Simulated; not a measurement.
# Rb3AuC: a trial structure relaxed, part 3 of 3

Where does this trial cell of Rb3AuC go when cell and atoms are let free?

DFT PBE, scalar-relativistic, plane waves, PAW.

## Step 4: Full relaxation

The end of the coarse run is made exact in the group found at a tolerance of 0.06 Å and reduced to its primitive cell.

Input file input.yaml:

```yaml
crystal:
  lattice:
    - [5.8408225243, 0.0, 0.0]
    - [0.0, 5.8408225243, 0.0]
    - [0.0, 0.0, 5.8408225243]
  atoms:
    - { symbol: Rb, position: [0.5, 0.5, 0.0] }
    - { symbol: Rb, position: [0.5, 0.0, 0.5] }
    - { symbol: Rb, position: [0.0, 0.5, 0.5] }
    - { symbol: C, position: [0.5, 0.5, 0.5] }
    - { symbol: Au, position: [0.0, 0.0, 0.0] }
basis:
  ecutwfc: 420
kpoints:
  mp_grid: { grid: [6, 6, 6] }
hamiltonian:
  xc: pbe
scf:
  occupations: { method: gaussian, width: 0.1 }
output:
  forces: true
  stress: true
  eigenvalues: true
relax:
  adjacent_minimum: "off"
  f_tol: 0.01
  max_steps: 80
  cell: { stress_tol: 0.05 }
```

The run is started by

```console
$ dft run input.yaml --threads 1 --pin off --max-ram 2048MiB --backend cpu --events-out ev --progress --plain --runs-dir out
```

The log of the run:

```text
Warning: RAYON_NUM_THREADS=1 ignored (pool sized by the plan → 1); use --threads N
Engine: dft, aarch64-unknown-linux-gnu
Pseudopotentials: kind: paw
Pseudopotential: Rb, paw, valence charge 9, recommended cutoff 420 eV (normal), Rb.paw
Pseudopotential: C, paw, valence charge 4, recommended cutoff 420 eV (normal), C.paw
Pseudopotential: Au, paw, valence charge 19, recommended cutoff 420 eV (normal), Au.paw
Functional definition: PBE
  parameter kappa = 0.804
  parameter beta = 0.06672455060314922
  exchange = pbe_x(kappa = kappa, mu = beta*pi^2/3)
  correlation = pbe_c(beta = beta)
Crystal: 5 atoms, lattice volume = 199.261 Å³
Basis set: ecut = 420 eV, 3887 PW (Γ), exchange–correlation on 80×80×80 points (8 copies of the dense FFT grid, shifted against one another)
Bands: 30, of which v1, the nominal top of the filled ones, is band 25 counted from 1 (24 counted from 0)
Symmetry: 48 space group operations
Space group: Pm-3m (ITA 221), of the structure as read, at distance tolerance 5.8e-5 Å
k-points: 20 of 216
Non-local potential: Rb, projectors of the file, l = 0: 3, l = 1: 2, l = 2: 2
Non-local potential: C, projectors of the file, l = 0: 2, l = 1: 2, l = 2: 1
Non-local potential: Au, projectors of the file, l = 0: 3, l = 1: 2, l = 2: 2, l = 3: 1
PAW form: soft (Blöchl's): semilocal exchange-correlation on the pseudo side does not see the compensation charge
PAW one-centre angular grid: Rb, 110 points (default); XC on 64 Gauss nodes
PAW one-centre angular grid: C, 110 points (default); XC on 64 Gauss nodes
PAW one-centre angular grid: Au, 590 points (default); XC on 64 Gauss nodes
Initial density: superposition of atomic densities (neutral atoms: chi_scale 0, normalization atom), corrected by the library's trained network
Initial wavefunctions: pseudopotential atomic-orbital guess
Functional: x = pbe(κ = 0.804, μ = 0.2195149727645171), c = pbe(β = 0.06672455060314922)
SCF iter   1: F=—  HF=-23197.998492 eV  |F-HF|=—  |Δ(HF+E_count)|=         —  Δρ=3.48e-3  dr2=4.55e-2  ethr=1.77e-3  ⟨swp⟩=7.0  Hψ=2538  notcnv=0
preconditioner: auto → LDOS  [metal: Δε(μ)=0.071 eV  Ē_g=9.110 eV  σ=0.100 eV  W_gap=0.38  n_scr=32 (ndim 8)  ℏωp=15.8 eV  f_vac=0.074  D(μ)=6.30/eV (n_scr^D=32)  β→1.0]
SCF iter   2: F=—  HF=-23197.996358 eV  |F-HF|=—  |Δ(HF+E_count)|=   2.13e-3  Δρ=1.64e-3  dr2=1.11e-2  ethr=9.09e-5  ⟨swp⟩=1.9  Hψ=908  notcnv=0
SCF iter   3: F=—  HF=-23197.997932 eV  |F-HF|=—  |Δ(HF+E_count)|=   1.57e-3  Δρ=2.02e-3  dr2=1.13e-2  ethr=2.22e-5  ⟨swp⟩=2.1  Hψ=1054  notcnv=0
SCF iter   4: F=—  HF=-23197.995287 eV  |F-HF|=—  |Δ(HF+E_count)|=   2.65e-3  Δρ=5.23e-4  dr2=9.83e-4  ethr=2.22e-5  ⟨swp⟩=2.0  Hψ=1040  notcnv=0
SCF iter   5: F=—  HF=-23197.995451 eV  |F-HF|=—  |Δ(HF+E_count)|=   1.64e-4  Δρ=9.82e-5  dr2=2.13e-5  ethr=1.97e-6  ⟨swp⟩=2.0  Hψ=879  notcnv=0
SCF iter   6: F=—  HF=-23197.995472 eV  |F-HF|=—  |Δ(HF+E_count)|=   2.08e-5  Δρ=1.36e-5  dr2=3.15e-7  ethr=4.27e-8  ⟨swp⟩=2.0  Hψ=961  notcnv=0
SCF iter   7: F=-23197.995472 eV  HF=-23197.995472 eV  |F-HF|=2.67e-8  |Δ(HF+E_count)|=   5.98e-7  Δρ=2.49e-6  dr2=1.12e-8  ethr=2.00e-10  ⟨swp⟩=7.0  Hψ=2782  notcnv=0
SCF 1 converged in 7 iterations: F = -23197.995472 eV  dr2 = 1.12e-8
relax step   1: F+E_penalty+E_count = -23197.99547217 eV  Δ(F+E_penalty+E_count) = +0.000e0 eV  max|allowed force component| = 8.267e-29 eV/Å  Δτ_max = 0.0000 Å  P = +0.105 GPa  Ω = 199.261 Å³  (7 SCF iters, dr2 threshold 1.00e-7 eV, accepted)
Crystal: 5 atoms, lattice volume = 200.088 Å³
Initial density: handed on by an earlier stage of this run
Initial wavefunctions: those handed on with the density
iter 1 solved again at ethr=2.16e-6 eV; its pass at ethr=3.10e-3 eV (dr2=1.08e-3 eV) is discarded
SCF iter   1: F=—  HF=-23197.995989 eV  |F-HF|=—  |Δ(HF+E_count)|=         —  Δρ=4.38e-4  dr2=1.24e-3  ethr=2.16e-6  ⟨swp⟩=2.9  Hψ=2890  notcnv=0
preconditioner: auto → LDOS  [metal: Δε(μ)=0.064 eV  Ē_g=9.112 eV  σ=0.100 eV  W_gap=0.34  n_scr=32 (ndim 8)  ℏωp=15.8 eV  f_vac=0.077  D(μ)=6.57/eV (n_scr^D=56)  β→1.0]
SCF iter   2: F=—  HF=-23197.995972 eV  |F-HF|=—  |Δ(HF+E_count)|=   1.71e-5  Δρ=5.46e-4  dr2=8.58e-4  ethr=2.16e-6  ⟨swp⟩=2.0  Hψ=796  notcnv=0
SCF iter   3: F=—  HF=-23197.995767 eV  |F-HF|=—  |Δ(HF+E_count)|=   2.04e-4  Δρ=1.49e-4  dr2=1.05e-4  ethr=1.72e-6  ⟨swp⟩=2.0  Hψ=720  notcnv=0
SCF iter   4: F=—  HF=-23197.995754 eV  |F-HF|=—  |Δ(HF+E_count)|=   1.27e-5  Δρ=6.35e-5  dr2=1.90e-5  ethr=2.09e-7  ⟨swp⟩=2.0  Hψ=719  notcnv=0
SCF iter   5: F=—  HF=-23197.995744 eV  |F-HF|=—  |Δ(HF+E_count)|=   1.03e-5  Δρ=2.39e-5  dr2=1.90e-6  ethr=3.80e-8  ⟨swp⟩=2.0  Hψ=767  notcnv=0
SCF iter   6: F=—  HF=-23197.995744 eV  |F-HF|=—  |Δ(HF+E_count)|=   2.80e-7  Δρ=3.20e-6  dr2=2.87e-8  ethr=3.80e-9  ⟨swp⟩=2.0  Hψ=798  notcnv=0
SCF iter   7: F=-23197.995744 eV  HF=-23197.995744 eV  |F-HF|=5.53e-10  |Δ(HF+E_count)|=   2.93e-8  Δρ=5.47e-7  dr2=4.77e-10  ethr=5.54e-11  ⟨swp⟩=4.8  Hψ=2156  notcnv=0
SCF 2 converged in 7 iterations: F = -23197.995744 eV  dr2 = 4.77e-10
relax step   2: F+E_penalty+E_count = -23197.99574439 eV  Δ(F+E_penalty+E_count) = -2.722e-4 eV  max|allowed force component| = 1.065e-29 eV/Å  Δτ_max = 0.0000 Å  P = +0.059 GPa  Ω = 200.088 Å³  energy of the carried Pulay correction = -1.504e-4 eV  (7 SCF iters, dr2 threshold 2.77e-8 eV, accepted)
Crystal: 5 atoms, lattice volume = 201.138 Å³
iter 1 solved again at ethr=3.45e-6 eV; its pass at ethr=3.10e-3 eV (dr2=1.72e-3 eV) is discarded
SCF iter   1: F=—  HF=-23197.996143 eV  |F-HF|=—  |Δ(HF+E_count)|=         —  Δρ=5.51e-4  dr2=1.97e-3  ethr=3.45e-6  ⟨swp⟩=2.8  Hψ=2880  notcnv=0
preconditioner: auto → LDOS  [metal: Δε(μ)=0.064 eV  Ē_g=9.110 eV  σ=0.100 eV  W_gap=0.35  n_scr=32 (ndim 8)  ℏωp=15.7 eV  f_vac=0.078  D(μ)=6.60/eV (n_scr^D=56)  β→1.0]
SCF iter   2: F=—  HF=-23197.996101 eV  |F-HF|=—  |Δ(HF+E_count)|=   4.26e-5  Δρ=6.88e-4  dr2=1.37e-3  ethr=3.45e-6  ⟨swp⟩=2.0  Hψ=810  notcnv=0
SCF iter   3: F=—  HF=-23197.995770 eV  |F-HF|=—  |Δ(HF+E_count)|=   3.30e-4  Δρ=1.87e-4  dr2=1.66e-4  ethr=2.74e-6  ⟨swp⟩=2.0  Hψ=720  notcnv=0
SCF iter   4: F=—  HF=-23197.995747 eV  |F-HF|=—  |Δ(HF+E_count)|=   2.36e-5  Δρ=7.97e-5  dr2=3.02e-5  ethr=3.32e-7  ⟨swp⟩=2.0  Hψ=722  notcnv=0
SCF iter   5: F=—  HF=-23197.995739 eV  |F-HF|=—  |Δ(HF+E_count)|=   7.93e-6  Δρ=3.00e-5  dr2=3.02e-6  ethr=6.04e-8  ⟨swp⟩=2.0  Hψ=755  notcnv=0
SCF iter   6: F=—  HF=-23197.995748 eV  |F-HF|=—  |Δ(HF+E_count)|=   9.44e-6  Δρ=4.02e-6  dr2=4.54e-8  ethr=6.04e-9  ⟨swp⟩=2.0  Hψ=798  notcnv=0
SCF iter   7: F=-23197.995748 eV  HF=-23197.995748 eV  |F-HF|=8.33e-10  |Δ(HF+E_count)|=   4.81e-8  Δρ=6.69e-7  dr2=7.14e-10  ethr=1.72e-11  ⟨swp⟩=5.5  Hψ=2602  notcnv=0
SCF 3 converged in 7 iterations: F = -23197.995748 eV  dr2 = 7.14e-10
relax step   3: F+E_penalty+E_count = -23197.99574840 eV  Δ(F+E_penalty+E_count) = -4.008e-6 eV  max|allowed force component| = 2.853e-30 eV/Å  Δτ_max = 0.0000 Å  P = +0.001 GPa  Ω = 201.138 Å³  energy of the carried Pulay correction = -3.405e-4 eV  (7 SCF iters, dr2 threshold 8.60e-9 eV, accepted)
Initial wavefunctions: pseudopotential atomic-orbital guess (no wavefunctions were taken with the density)
iter 1 solved again at ethr=8.54e-8 eV; its pass at ethr=3.10e-3 eV (dr2=4.27e-5 eV) is discarded
SCF iter   1: F=—  HF=-23197.995898 eV  |F-HF|=—  |Δ(HF+E_count)|=         —  Δρ=4.12e-5  dr2=2.03e-7  ethr=8.54e-8  ⟨swp⟩=4.2  Hψ=4378  notcnv=0
preconditioner: auto → LDOS  [metal: Δε(μ)=0.061 eV  Ē_g=9.104 eV  σ=0.100 eV  W_gap=0.33  n_scr=32 (ndim 8)  ℏωp=15.7 eV  f_vac=0.077  D(μ)=6.66/eV (n_scr^D=56)  β→1.0]
SCF iter   2: F=—  HF=-23197.996089 eV  |F-HF|=—  |Δ(HF+E_count)|=   1.91e-4  Δρ=2.27e-6  dr2=4.48e-9  ethr=4.05e-10  ⟨swp⟩=2.0  Hψ=1110  notcnv=0
SCF iter   3: F=—  HF=-23197.996089 eV  |F-HF|=—  |Δ(HF+E_count)|=   6.68e-9  Δρ=1.13e-6  dr2=2.82e-9  ethr=8.95e-12  ⟨swp⟩=2.0  Hψ=1102  notcnv=0
SCF iter   4: F=—  HF=-23197.996089 eV  |F-HF|=—  |Δ(HF+E_count)|=  2.84e-10  Δρ=4.73e-7  dr2=6.30e-10  ethr=5.63e-12  ⟨swp⟩=2.0  Hψ=1060  notcnv=0
SCF iter   5: F=—  HF=-23197.996089 eV  |F-HF|=—  |Δ(HF+E_count)|=  1.71e-10  Δρ=2.12e-7  dr2=1.11e-10  ethr=1.26e-12  ⟨swp⟩=2.0  Hψ=720  notcnv=0
SCF iter   6: F=-23197.996089 eV  HF=-23197.996089 eV  |F-HF|=7.28e-12  |Δ(HF+E_count)|=  9.09e-11  Δρ=5.64e-8  dr2=8.92e-12  ethr=1.00e-12  ⟨swp⟩=4.5  Hψ=1958  notcnv=0
SCF 4 converged in 6 iterations: F = -23197.996089 eV  dr2 = 8.92e-12
relax step   4: F+E_penalty+E_count = -23197.99608883 eV  Δ(F+E_penalty+E_count) = -3.404e-4 eV  max|allowed force component| = 3.169e-30 eV/Å  Δτ_max = 0.0000 Å  P = +0.003 GPa  Ω = 201.138 Å³  stress off target by 2.82e-3 GPa  SCF on the basis re-selected at this cell (its energy is not comparable with the rows above)  (6 SCF iters)
basis re-selected at this cell: Δ(F+E_penalty+E_count) = -3.404e-4 eV, ΔP = +0.002 GPa vs the last step (what re-selecting the basis moved, of the pressure what is left beyond the Pulay correction that the steps carried, after the strain that the cell walked since its last selection, with what the two solves' SCF thresholds leave and, on support functions, any second-order correction that the steps lacked; it is no measure of the basis error at this ecutwfc). This SCF's stress stands 2.82e-3 GPa from its target on what of the cell is left free (relax.cell.stress_tol is 5.00e-2 GPa) and its largest allowed force component is 3.17e-30 eV/Å (relax.f_tol is 1.00e-2 eV/Å): within both
SCF converged after 6 iterations
Free energy (F): -23197.996089 eV
Harris-Foulkes:  -23197.996089 eV  (|F-HF|=7.28e-12)
Internal energy: -23197.962801 eV  (E = F + TS)
E sigma→0 (E₀):  -23197.979445 eV
Entropy (-TS):   -0.033288 eV (-6.658 meV/atom)
Fermi energy:    4.742590 eV
--- Per-component energies (eV) ---
  E_band       = -736.544001
  E_kinetic    = 1264.917764
  E_local      = -5279.798851  (includes V_loc(G=0)·N_el)
  E_nonlocal   = 621.438908
  E_hartree    = 1938.632863
  E_xc         = -664.554290
  E_vxc        = -740.676548  (∫ρ·V_xc dr)
  E_paw        = -17659.376487  (= ΣΔE_a)
  E_vpaw       = -479.692209  (= ΣTr[D̂ρ^β])
  E_aug_tail   = 0.001399  (compensation charges beyond the density's cutoff)
  E_ewald      = -3419.224107
  E_smearing   = -0.033288  (= −TS)
  E_closure    = -0.000000  (closes the sum)
  Σ components = -23197.996089   (vs F -23197.996089, Δ=0.00e0)
--- Forces (eV/Å), atoms counted from 1 ---
  atom   1  Rb     0.00000000    -0.00000000     0.00000000
  atom   2  Rb     0.00000000     0.00000000    -0.00000000
  atom   3  Rb    -0.00000000     0.00000000    -0.00000000
  atom   4  C      0.00000000    -0.00000000    -0.00000000
  atom   5  Au     0.00000000     0.00000000     0.00000000
  max |Σ_I F_I| component: 6.31e-30 eV/Å
--- Stress (GPa, compression-positive) ---
        0.002825      -0.000000      -0.000000
       -0.000000       0.002825       0.000000
       -0.000000       0.000000       0.002825
  P = ⅓ Tr σ = 0.0028 GPa (0.028 kbar)
--- Band table (eV; the first three rows and the last of 20) ---
  k-point 0: bands = ["-99.6794", "-51.1366", "-51.1366", "-51.1366", "-22.8529", "-22.7962", "-22.7962", "-7.1889", "-7.1889", "-7.1889", "-6.9762", "-6.9762", "-6.9762", "-6.7332", "-6.7332", "-6.7332", "-3.5263", "1.6017", "1.6414", "1.6414", "1.6866", "1.6866", "1.6866", "5.1992", "5.1992", "5.1992", "7.4187", "7.4187", "7.7277", "7.7277"]
  k-point 1: bands = ["-99.6794", "-51.1366", "-51.1366", "-51.1366", "-22.8495", "-22.7995", "-22.7962", "-7.1769", "-7.1734", "-7.1734", "-6.9819", "-6.9819", "-6.9791", "-6.7902", "-6.7443", "-6.7443", "-3.4216", "1.6451", "1.6490", "1.6877", "1.6920", "1.6920", "1.7035", "4.9314", "5.1698", "5.1698", "6.4023", "7.3900", "7.3900", "7.5857"]
  k-point 2: bands = ["-99.6794", "-51.1366", "-51.1366", "-51.1366", "-22.8408", "-22.8080", "-22.7961", "-7.1356", "-7.1352", "-7.1352", "-6.9998", "-6.9998", "-6.9849", "-6.9162", "-6.7673", "-6.7673", "-3.2101", "1.6624", "1.6641", "1.6899", "1.7029", "1.7029", "1.9278", "4.4687", "5.1137", "5.1137", "5.3946", "7.0733", "7.0733", "8.0373"]
  k-point 19: bands = ["-99.6794", "-51.1366", "-51.1366", "-51.1366", "-22.8145", "-22.8145", "-22.8145", "-7.5807", "-7.1970", "-7.1970", "-7.1970", "-6.8476", "-6.8476", "-6.8476", "-6.6441", "-6.6441", "-2.4324", "1.6542", "1.6542", "1.6542", "1.7273", "1.7273", "2.2012", "3.8918", "3.8918", "3.8918", "6.4838", "6.4838", "6.4838", "8.4426"]
--- Relaxed structure (3 steps of the walk, 3 accepted, 1 SCFs on fresh bases) ---
  F+E_penalty+E_count = -23197.99608883 eV   max|allowed force component| = 3.169e-30 eV/Å   (the final SCF, on the basis selected at the relaxed cell)
  cell:  # Å, volume = 201.1380 Å³
    - [5.85910637652019, 4.81482486096809e-34, 5.7777898331617076e-34]
    - [1.5086451231033347e-33, 5.85910637652019, 1.6049416203226965e-35]
    - [-4.49383653690355e-34, 1.6049416203226965e-35, 5.85910637652019]
  atoms:
    - { symbol: Rb, position: [0.5, 0.5, -8.243402088870413e-37] }
    - { symbol: Rb, position: [0.5, -3.159970801666675e-36, 0.5] }
    - { symbol: Rb, position: [-1.099120280136841e-36, 0.5, 0.5] }
    - { symbol: C, position: [0.5, 0.5, 0.5] }
    - { symbol: Au, position: [-6.876371244358909e-35, 2.747800696423442e-37, 3.297360836427875e-36] }
```

It took 47 s on 1 thread of Arm Neoverse N1, shared host; peak memory 0.45 GiB.

Step by step:

| step | E - E(step 1) (eV/cell) | largest force component (eV/Å) | pressure (GPa) | volume (Å³) |
| --- | --- | --- | --- | --- |
| 1 | 0.0000 | 0.0000 | 0.11 | 199.26 |
| 2 | -0.0003 | 0.0000 | 0.06 | 200.09 |
| 3 | -0.0003 | 0.0000 | 0.00 | 201.14 |
| 4 | -0.0006 | 0.0000 | 0.00 | 201.14 |

Step 1 is the start. Step 4 repeats the geometry before it on a plane-wave basis chosen anew for that cell, so its energy need not be comparable with the rows above.

|  | before | after | change |
| --- | --- | --- | --- |
| a (Å) | 5.841 | 5.859 | +0.3 % |
| b (Å) | 5.841 | 5.859 | +0.3 % |
| c (Å) | 5.841 | 5.859 | +0.3 % |
| volume (Å³/atom) | 39.85 | 40.23 | +0.9 % |
| shortest distance (Å) | 2.920 | 2.930 | +0.3 % |
| space group (0.01 Å) | Pm-3m | Pm-3m | same |

Forces and stress were held to the start's 48 operations: a distortion of lower symmetry was not tested.

## Step 5: Summary of results

The summary covers parts 1 to 3. Changes of volume or cell count from the first structure of part 1.

| quantity | value |
| --- | --- |
| symmetry at the end (tolerance 0.05 Å) | space group Pm-3m (No. 221) |
| conventional cell | a = 5.859 Å, b = 5.859 Å, c = 5.859 Å, α = 90.00°, β = 90.00°, γ = 90.00° |
| volume | 40.23 Å³/atom |
| energy over the elements | +0.87 eV/atom |
| gap on the mesh | none (metal) |

The space group Pm-3m (No. 221) is kept, and the volume per atom grows by 44.2 % from the first guess. The formation energy is positive, so the separate elements lie lower. No finished test with a distortion of lower symmetry is shown, so the end may be a saddle point. The runs treat Au without spin-orbit coupling.
